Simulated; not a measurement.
# Molecular dynamics of Ce₈Mg₃Si₈, charge -2

input.yaml

```yaml
crystal:
  lattice:
    - [7.532196, 0.0, 0.0]
    - [0.0, 7.532196, 0.0]
    - [0.0, 0.0, 8.861546]
  atoms:
    - { symbol: Ce, position: [0.179887, 0.679887, 0.25] }
    - { symbol: Ce, position: [0.320113, 0.179887, 0.25] }
    - { symbol: Ce, position: [0.679887, 0.820113, 0.25] }
    - { symbol: Ce, position: [0.820113, 0.320113, 0.25] }
    - { symbol: Mg, position: [0.0, 0.0, 0.0] }
    - { symbol: Mg, position: [0.5, 0.5, 0.0] }
    - { symbol: Si, position: [0.3854418, 0.8854418, 0.0] }
    - { symbol: Si, position: [0.1145582, 0.3854418, 0.0] }
    - { symbol: Si, position: [0.8854418, 0.6145582, 0.0] }
    - { symbol: Si, position: [0.6145582, 0.1145582, 0.0] }
    - { symbol: Ce, position: [0.179887, 0.679887, 0.75] }
    - { symbol: Ce, position: [0.320113, 0.179887, 0.75] }
    - { symbol: Ce, position: [0.679887, 0.820113, 0.75] }
    - { symbol: Ce, position: [0.820113, 0.320113, 0.75] }
    - { symbol: Mg, position: [0.5, 0.5, 0.5] }
    - { symbol: Si, position: [0.3854418, 0.8854418, 0.5] }
    - { symbol: Si, position: [0.1145582, 0.3854418, 0.5] }
    - { symbol: Si, position: [0.8854418, 0.6145582, 0.5] }
    - { symbol: Si, position: [0.6145582, 0.1145582, 0.5] }
total_charge: -2
basis:
  ecutwfc: 420.0
kpoints:
  mp_grid: { grid: [1, 1, 1] }
hamiltonian:
  xc: pbe
scf:
  occupations: { method: fermi_dirac, width: 0.05 }
  lower_state_search: "off"
md:
  timestep: 3.0
  n_steps: 180
  ensemble: nvt_nose_hoover
  temperature: 900.0
  initial_velocities: maxwell_boltzmann
  seed: 263965
  nose_hoover: { tau: 100.0, chain_length: 3 }
```

Launched with:

```bash
$ dft run input.yaml --threads 1 --pin off --max-ram 3072MiB --backend cpu --events-out ev --progress --plain --runs-dir out
```

It starts from an unrelaxed structure (largest force component 0.61 eV/Å).

Output, in part (step lines):

```
md step     0: t =     0.00 fs  T =   900.0 K  F+E_penalty+E_count = -63452.78718986 eV  E_kin = 2.094012 eV  conserved = -63450.69317787 eV  (17 SCF iters)
md step     1: t =     3.00 fs  T =   895.3 K  F+E_penalty+E_count = -63452.77626439 eV  E_kin = 2.083159 eV  conserved = -63450.69310732 eV  (12 SCF iters)
md step     2: t =     6.00 fs  T =   877.7 K  F+E_penalty+E_count = -63452.73508424 eV  E_kin = 2.042175 eV  conserved = -63450.69293969 eV  (12 SCF iters)
md step     3: t =     9.00 fs  T =   848.4 K  F+E_penalty+E_count = -63452.66650794 eV  E_kin = 1.973973 eV  conserved = -63450.69268836 eV  (12 SCF iters)
md step     4: t =    12.00 fs  T =   809.3 K  F+E_penalty+E_count = -63452.57479009 eV  E_kin = 1.882892 eV  conserved = -63450.69237162 eV  (12 SCF iters)
md step     5: t =    15.00 fs  T =   762.6 K  F+E_penalty+E_count = -63452.46527350 eV  E_kin = 1.774378 eV  conserved = -63450.69200927 eV  (6 SCF iters)
md step     6: t =    18.00 fs  T =   711.2 K  F+E_penalty+E_count = -63452.34405293 eV  E_kin = 1.654623 eV  conserved = -63450.69161834 eV  (5 SCF iters)
md step     7: t =    21.00 fs  T =   657.7 K  F+E_penalty+E_count = -63452.21767216 eV  E_kin = 1.530254 eV  conserved = -63450.69121255 eV  (5 SCF iters)
[... lines left out ...]
md step   180: t =   540.00 fs  T =  1124.0 K  F+E_penalty+E_count = -63451.21162499 eV  E_kin = 2.615183 eV  conserved = -63450.68991634 eV  (13 SCF iters)
```

The steps, from the saved trajectory:

| time (fs) | T (K) | potential energy less start (eV) | conserved less start (meV/atom) |
| --- | --- | --- | --- |
| 0.0 | 900 | 0.000 | 0.00 |
| 18.0 | 711 | 0.443 | 0.08 |
| 36.0 | 459 | 1.050 | 0.19 |
| 54.0 | 550 | 0.891 | 0.09 |
| 72.0 | 664 | 0.735 | 0.07 |
| 90.0 | 593 | 1.045 | 0.08 |
| 108.0 | 404 | 1.615 | 0.23 |
| 126.0 | 580 | 1.328 | 0.13 |
| 144.0 | 789 | 0.999 | 0.07 |
| 162.0 | 748 | 1.214 | 0.16 |
| 180.0 | 772 | 1.250 | 0.21 |
| 198.0 | 935 | 0.957 | 0.11 |
| 216.0 | 911 | 1.094 | 0.14 |
| 234.0 | 724 | 1.593 | 0.24 |
| 252.0 | 737 | 1.629 | 0.20 |
| 270.0 | 853 | 1.456 | 0.19 |
| 288.0 | 943 | 1.357 | 0.17 |
| 306.0 | 906 | 1.552 | 0.17 |
| 324.0 | 742 | 2.032 | 0.27 |
| 342.0 | 768 | 2.070 | 0.23 |
| 360.0 | 926 | 1.832 | 0.18 |
| 378.0 | 977 | 1.853 | 0.20 |
| 396.0 | 931 | 2.080 | 0.26 |
| 414.0 | 1033 | 1.948 | 0.22 |
| 432.0 | 1130 | 1.816 | 0.25 |
| 450.0 | 1179 | 1.752 | 0.09 |
| 468.0 | 973 | 2.237 | 0.28 |
| 486.0 | 1015 | 2.125 | 0.28 |
| 504.0 | 1212 | 1.618 | 0.03 |
| 522.0 | 1070 | 1.853 | 0.26 |
| 540.0 | 1124 | 1.576 | 0.17 |

The run went to its last step. The conserved energy stayed within 0.31 meV per atom of its start (net change 0.17 meV per atom), so the integration is sound. A run of 0.54 ps of so small a system gives no equilibrium averages. Limits of this set-up: coarse k mesh, magnetic elements without spin, charged cell in a uniform background, uncorrected.

Mean squared displacements from the first frame to the last, about the centre of mass: Ce 0.10 Å², Mg 0.04 Å², Si 0.04 Å².

Last frame:

```xyz
19
Lattice="7.5322 0.0000 0.0000 0.0000 7.5322 0.0000 0.0000 0.0000 8.8615" Properties=species:S:1:pos:R:3
Ce 1.568 5.258 2.404
Ce 2.423 1.512 2.404
Ce 5.158 6.062 2.426
Ce 6.090 2.062 2.457
Mg -0.028 -0.071 -0.043
Mg 3.734 3.629 0.035
Si 3.027 6.869 0.100
Si 0.934 2.939 -0.115
Si 6.649 4.555 -0.030
Si 4.624 0.956 -0.066
Ce 1.410 5.452 6.386
Ce 2.303 1.469 6.461
Ce 5.122 5.947 6.522
Ce 5.966 2.358 6.502
Mg 3.554 3.995 4.405
Si 3.241 6.755 4.170
Si 0.854 2.771 4.342
Si 6.722 4.552 4.376
Si 4.757 0.760 4.400
```

The run took 11 min on 1 thread of Arm Neoverse V2 (shared host), peak memory 0.62 GiB.
